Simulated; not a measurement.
# Al3Cu: symmetry broken, then relaxed, part 3 of 3

This session takes Al3Cu and sets out to disturb the structure and relax it again and break the symmetry and see whether a relaxation comes back.

DFT r2SCAN, scalar-relativistic, plane waves, PAW.

### Step 7. The disturbed cell, one point

The input, input.yaml:

```yaml
crystal:
  lattice:
    - [4.0139841282, -0.0262027768, 0.1011722792]
    - [-0.0262027768, 3.987136225, -0.1438451023]
    - [0.1011722792, -0.1438451023, 3.6860977407]
  atoms:
    - { symbol: Al, position: [-0.029194172, 0.5005319327, 0.5301302151] }
    - { symbol: Al, position: [0.4907122215, 0.0048628515, 0.4947483011] }
    - { symbol: Al, position: [0.5387922447, 0.5061760524, -0.0153201619] }
    - { symbol: Cu, position: [-0.0003102943, -0.0115708366, -0.0095583542] }
basis:
  ecutwfc: 500
kpoints:
  mp_grid: { grid: [10, 10, 10] }
hamiltonian:
  xc: r2scan
scf:
  occupations: { method: gaussian, width: 0.15 }
output:
  forces: true
  stress: true
  eigenvalues: true
  write_density: true
  write_potential: true
  elf: true
  volumetric_format: npy
```

Started as:

```
$ dft run input.yaml --threads 2 --pin off --max-ram 5120MiB --backend cpu --events-out ev --progress --plain --runs-dir out
```

The log of the run:

```text
Warning: RAYON_NUM_THREADS=2 ignored (pool sized by the plan → 2); use --threads N
Engine: dft, aarch64-unknown-linux-gnu
Pseudopotentials: kind: paw
Pseudopotential: Al, paw, valence charge 3, recommended cutoff 500 eV (meta_gga), Al.paw
Pseudopotential: Cu, paw, valence charge 19, recommended cutoff 500 eV (meta_gga), Cu.paw
Functional definition: r2SCAN
  parameter k0 = 0.174
  parameter k1 = 0.065
  parameter a1 = 4.9479
  exchange = r2scan_x(k0 = k0, k1 = k1, a1 = a1)
  correlation = r2scan_c
Crystal: 4 atoms, lattice volume = 58.868 Å³
Basis set: ecut = 500 eV, 1499 PW (Γ), exchange–correlation on 120×120×108 points (64 copies of the dense FFT grid, shifted against one another)
Bands: 18, of which v1, the nominal top of the filled ones, is band 14 counted from 1 (13 counted from 0)
Symmetry: 1 space group operations
Space group: P1 (ITA 1), of the structure as read, at distance tolerance 3.9e-5 Å
k-points: 504 of 1000 (time reversal used)
Non-local potential: Al, projectors of the file, l = 0: 2, l = 1: 2, l = 2: 1
Non-local potential: Cu, projectors of the file, l = 0: 3, l = 1: 2, l = 2: 3, l = 3: 1
PAW form: soft (Blöchl's): semilocal exchange-correlation on the pseudo side does not see the compensation charge
PAW frozen core: Al, regenerated for the run's functional (the file was generated under x = pbe(κ = 0.804, μ = 0.2195149727645171), c = pbe(β = 0.06672455060314922))
PAW frozen core: Cu, regenerated for the run's functional (the file was generated under x = pbe(κ = 0.804, μ = 0.2195149727645171), c = pbe(β = 0.06672455060314922))
PAW one-centre angular grid: Al, 302 points (default); XC on 160 Gauss nodes
PAW one-centre angular grid: Cu, 590 points (default); XC on 160 Gauss nodes
Initial density: superposition of atomic densities (neutral atoms: chi_scale 0, normalization atom), corrected by the library's trained network
Initial wavefunctions: pseudopotential atomic-orbital guess
Functional: x = r2scan, c = r2scan; τ floored in thin density (d = 2e-4 eV/Å³)
SCF iter   1: F=—  HF=-8252.072899 eV  |F-HF|=—  |Δ(HF+E_count)|=         —  Δρ=2.59e-2  dr2=2.96e-1  dr2_τ=1.79e-2  ethr=1.77e-3  ⟨swp⟩=5.7  Hψ=48031  notcnv=0
preconditioner: auto → Kerker (q_TF=auto, 2.410 Å⁻¹)  [metal: Δε(μ)=0.003 eV  Ē_g=7.468 eV  σ=0.150 eV  W_gap=0.01  n_scr=16 (ndim 8)  ℏωp=21.6 eV  f_vac=0.000  D(μ)=1.57/eV (n_scr^D=6)]
SCF iter   2: F=—  HF=-8252.103930 eV  |F-HF|=—  |Δ(HF+E_count)|=   3.10e-2  Δρ=2.36e-2  dr2=1.76e-1  dr2_τ=1.54e-3  ethr=1.06e-3  ⟨swp⟩=2.1  Hψ=19328  notcnv=0  defer=57
SCF iter   3: F=—  HF=-8252.058614 eV  |F-HF|=—  |Δ(HF+E_count)|=   4.53e-2  Δρ=4.47e-3  dr2=1.73e-2  dr2_τ=3.04e-5  ethr=6.28e-4  ⟨swp⟩=2.0  Hψ=14786  notcnv=0  defer=57
SCF iter   4: F=—  HF=-8252.054224 eV  |F-HF|=—  |Δ(HF+E_count)|=   4.39e-3  Δρ=2.54e-3  dr2=2.12e-3  dr2_τ=2.37e-5  ethr=6.19e-5  ⟨swp⟩=1.3  Hψ=14596  notcnv=0  defer=51
SCF iter   5: F=—  HF=-8252.054398 eV  |F-HF|=—  |Δ(HF+E_count)|=   1.74e-4  Δρ=6.75e-4  dr2=4.07e-4  dr2_τ=1.02e-6  ethr=7.57e-6  ⟨swp⟩=2.1  Hψ=12101  notcnv=0  defer=51
SCF iter   6: F=—  HF=-8252.054325 eV  |F-HF|=—  |Δ(HF+E_count)|=   7.29e-5  Δρ=4.21e-4  dr2=1.33e-4  dr2_τ=3.16e-7  ethr=1.45e-6  ⟨swp⟩=1.1  Hψ=9273  notcnv=0  defer=51
SCF iter   7: F=—  HF=-8252.054303 eV  |F-HF|=—  |Δ(HF+E_count)|=   2.17e-5  Δρ=1.16e-4  dr2=8.80e-6  dr2_τ=2.91e-8  ethr=4.75e-7  ⟨swp⟩=1.1  Hψ=9381  notcnv=0  defer=51
SCF iter   8: F=—  HF=-8252.054299 eV  |F-HF|=—  |Δ(HF+E_count)|=   4.25e-6  Δρ=9.31e-6  dr2=7.84e-8  dr2_τ=6.80e-10  ethr=3.57e-10  ⟨swp⟩=6.5  Hψ=59098  notcnv=0
SCF iter   9: F=-8252.054299 eV  HF=-8252.054299 eV  |F-HF|=2.53e-9  |Δ(HF+E_count)|=   7.31e-9  Δρ=2.66e-6  dr2=5.21e-9  dr2_τ=2.88e-11  ethr=2.80e-10  ⟨swp⟩=5.0  Hψ=52139  notcnv=0
SCF 1 converged in 9 iterations: F = -8252.054299 eV  dr2 = 5.21e-9
SCF converged after 9 iterations
Free energy (F): -8252.054299 eV
Harris-Foulkes:  -8252.054299 eV  (|F-HF|=2.53e-9)
Internal energy: -8252.036235 eV  (E = F + TS)
E sigma→0 (E₀):  -8252.045267 eV
Entropy (-TS):   -0.018064 eV (-4.516 meV/atom)
Fermi energy:    10.259595 eV
--- Per-component energies (eV) ---
  E_band       = -474.600310
  E_kinetic    = 371.347372
  E_local      = -6030.743953  (includes V_loc(G=0)·N_el)
  E_nonlocal   = 422.455416
  E_hartree    = 2733.795698
  E_xc         = -195.156398
  E_vxc        = -220.331123  (∫ρ·V_xc dr)
  E_paw        = -3095.831265  (= ΣΔE_a)
  E_vpaw       = -497.997738  (= ΣTr[D̂ρ^β])
  E_aug_tail   = 0.000143  (compensation charges beyond the density's cutoff)
  E_vtau       = 13.084132  (kinetic-family band-sum trace: ∫τ·v_τ [+ j·A + Jᵃ·Aᵃ] dr)
  E_ewald      = -2457.421816
  E_core_change = -0.481432  (= ΣΔE_core)
  E_smearing   = -0.018064  (= −TS)
  E_closure    = 0.000000  (closes the sum)
  Σ components = -8252.054299   (vs F -8252.054299, Δ=0.00e0)
--- Forces (eV/Å), atoms counted from 1 ---
  atom   1  Al     1.98667407    -0.18883466    -1.67958742
  atom   2  Al    -0.19891102    -0.05438652    -0.11436665
  atom   3  Al    -1.89571148    -0.04745783     1.48280322
  atom   4  Cu     0.10794368     0.29068628     0.31115475
  max |Σ_I F_I| component: 7.26e-6 eV/Å
--- Stress (GPa, compression-positive) ---
        1.102491       0.823504      -6.055856
        0.823504      -1.016468       3.406210
       -6.055856       3.406211      10.238629
  P = ⅓ Tr σ = 3.4416 GPa (34.416 kbar)
--- Band table (eV; the first three rows and the last of 504) ---
  k-point 0: bands = ["-107.0752", "-62.9290", "-62.8921", "-62.8401", "-1.7186", "5.5297", "5.7786", "6.3807", "6.4535", "6.5006", "7.1763", "7.2824", "8.7008", "9.3451", "10.3785", "11.7794", "16.3671", "16.4478"]
  k-point 1: bands = ["-107.0752", "-62.9290", "-62.8921", "-62.8401", "-1.6023", "5.5506", "5.6964", "6.3116", "6.3694", "6.4594", "7.3769", "7.4557", "7.7410", "9.6140", "10.4461", "12.8567", "15.4657", "15.8929"]
  k-point 2: bands = ["-107.0752", "-62.9290", "-62.8921", "-62.8401", "-1.2550", "5.0366", "5.6580", "6.1535", "6.1992", "6.4613", "6.8232", "7.8559", "7.9167", "9.8617", "10.6646", "13.9588", "14.3180", "14.8826"]
  k-point 503: bands = ["-107.0752", "-62.9292", "-62.8922", "-62.8403", "4.0464", "4.5485", "4.9757", "4.9852", "5.6859", "5.9481", "6.3927", "6.6615", "6.7194", "7.6522", "8.1105", "8.5136", "8.8064", "21.5622"]
```

Run time: 77 s. Hardware: 2 threads of Arm Neoverse V2, shared host; peak memory 0.95 GiB.

Density in a lattice plane of the grid's cell (edges 4.02 and 3.69 Å, at 0.005 of the third edge), which holds Al and Cu.

Ten even steps from '0' (0.06 e/Å³) to '9' (65.05 e/Å³):
```
752100000000000000000125
221000000000000000000012
000000000000000000000000
000000000000000000000000
000000000000000000000000
000000000000000000000000
000000000000000000000000
000000000000000000000000
000000000000000000000000
000000000000000000000000
000000000000000000000000
000000000000000000000000
000000000000000000000000
000000000000000000000000
000000000000000000000000
110000000000000000000001
542000000000000000000124
973100000000000000000137
```
Columns run along the first of these edges and rows up along the second, over one cell in 24 and 18 even steps from the bottom left corner. Atoms in the plane (fractional): Al at (0.49, 0.49), Cu at (1.00, 0.99).

ELF in the same plane.

Ten even steps from '0' (0.02) to '9' (0.91):
```
985321122322222222112358
553211223333323322111234
222112234444333333211122
111122455554444444321111
111234566543334454432211
122345665421112355433221
223345653100000234443222
223345541000000023443222
222344431000100013443222
222344431000000024443322
222345553100000135544322
122334555321012456543222
111234555543334566543211
111122455554455555422111
221112234444444443221122
442211223333333332211234
875321122222222222112357
996321122222222221112369
```
Columns run along the first of these edges and rows up along the second, over one cell in 24 and 18 even steps from the bottom left corner. Atoms in the plane (fractional): Al at (0.49, 0.49), Cu at (1.00, 0.99).

Both are smooth fields of the valence electrons: close to the nuclei they are not physical.

The highest ELF values outside the cores: 0.79 between the atoms, 1.2 Å from Al; 0.74 on the Al–Al line, 1.3 Å from Al; 0.65 beside Al, off the lines to its neighbours, 1.2 Å from Al.

### Step 8. Summary of results

What follows sums up all 3 parts. Changes of volume or cell count from the first structure of part 1.

| quantity | value |
| --- | --- |
| cost of the disturbance (symmetry broken, then relaxed, step 3) | 1217.0 meV/atom |
| end of the relaxation, from the reference (symmetry broken, then relaxed, step 3) | +0.0 meV/atom |
| final space group (symmetry broken, then relaxed, step 3) | Pm-3m (tolerance 0.05 Å; reference Pm-3m) |
| volume change (symmetry broken, then relaxed, step 3) | +0.03 % |

In words: Symmetry broken, then relaxed, step 3: the relaxation returns to the undisturbed structure, within 1.5 meV/atom: a sign of a true local minimum against this disturbance. Where forces pass 15 eV/Å atoms stand far too close, the PAW spheres overlap strongly and those numbers are rough.
